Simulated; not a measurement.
# Sb: a relaxation

The equilibrium cell and energy of Sb in the structure given, which may be a polymorph.

Program: an electronic-structure code. Level of theory: DFT r2SCAN, scalar-relativistic, plane waves, PAW. These are calculated values, not measurements.

## 1. The system as given

It takes space group R-3m (No. 166, trigonal). Conventional cell: a = 4.354 Å, b = 4.354 Å, c = 11.490 Å, α = 90.00°, β = 90.00°, γ = 120.00°. Around Sb (site symmetry 3m) lie 3 Sb at 2.93 Å.

As a file:

```
Sb
1.0
     2.17707    1.25693    3.82988
    -2.17707    1.25693    3.82988
     0.00000   -2.51386    3.82988
Sb
2
Direct
  0.26826 0.26826 0.26826
  0.73174 0.73174 0.73174
```

Source of the structure: the Materials Project (structure only).

(A quick probe on a coarse mesh, which set the mesh and smearing, is not shown.)

## 3. Relaxing cell and atoms

The input, input.yaml:

```yaml
crystal:
  lattice:
    - [2.177067324, 1.2569304056, 3.8298803211]
    - [-2.177067324, 1.2569304056, 3.8298803211]
    - [0.0, -2.5138608111, 3.8298803211]
  atoms:
    - { symbol: Sb, position: [0.26825625, 0.26825625, 0.26825625] }
    - { symbol: Sb, position: [0.73174375, 0.73174375, 0.73174375] }
basis:
  ecutwfc: 500
kpoints:
  mp_grid: { grid: [12, 12, 12] }
hamiltonian:
  xc: r2scan
scf:
  occupations: { method: gaussian, width: 0.1 }
output:
  forces: true
  stress: true
  eigenvalues: true
relax:
  adjacent_minimum: "off"
  f_tol: 0.005
  max_steps: 80
  cell: { stress_tol: 0.05 }
```

**Question.** What will these runs give? Wanted: relaxed cell; volume; energy, smearing taken to zero; gap on the mesh; remaining pressure.

The runs gave:

| quantity | value |
| --- | --- |
| relaxed cell (conventional) | a = 4.342 Å, b = 4.342 Å, c = 11.599 Å, α = 90.00°, β = 90.00°, γ = 120.00° |
| space group (0.01 Å) | R-3m (No. 166) |
| volume | 31.57 Å³/atom |
| energy, smearing taken to zero | -6499.1261 eV/atom |
| gap on the mesh | none (metal) |
| remaining pressure | 0.00 GPa |

The volume hardly moved (+0.4 %). It is a metal on this mesh. The runs treat Sb without spin-orbit coupling. A measured lattice constant a of Sb is 4.3007 Å (4 K; quoted in “Effect of pressure on the Raman modes of antimony”, 2006, arxiv:cond-mat/0608676); the calculated 4.342 Å misses it by +1.0 %. That is the cell relaxed with r2SCAN.

**Sources of the measured values.**

“Effect of pressure on the Raman modes of antimony”, 2006, arxiv:cond-mat/0608676 quotes, for a bulk crystal of Sb at 4 K: lattice constant a 4.3007 Å.

Wall-clock times with 2 atoms in the input: r2SCAN single point, 6.2 s; r2SCAN cell relaxation, 2 min. They ran on 2 threads (processor not recorded). This isn't a like-for-like benchmark. The program was a development build.
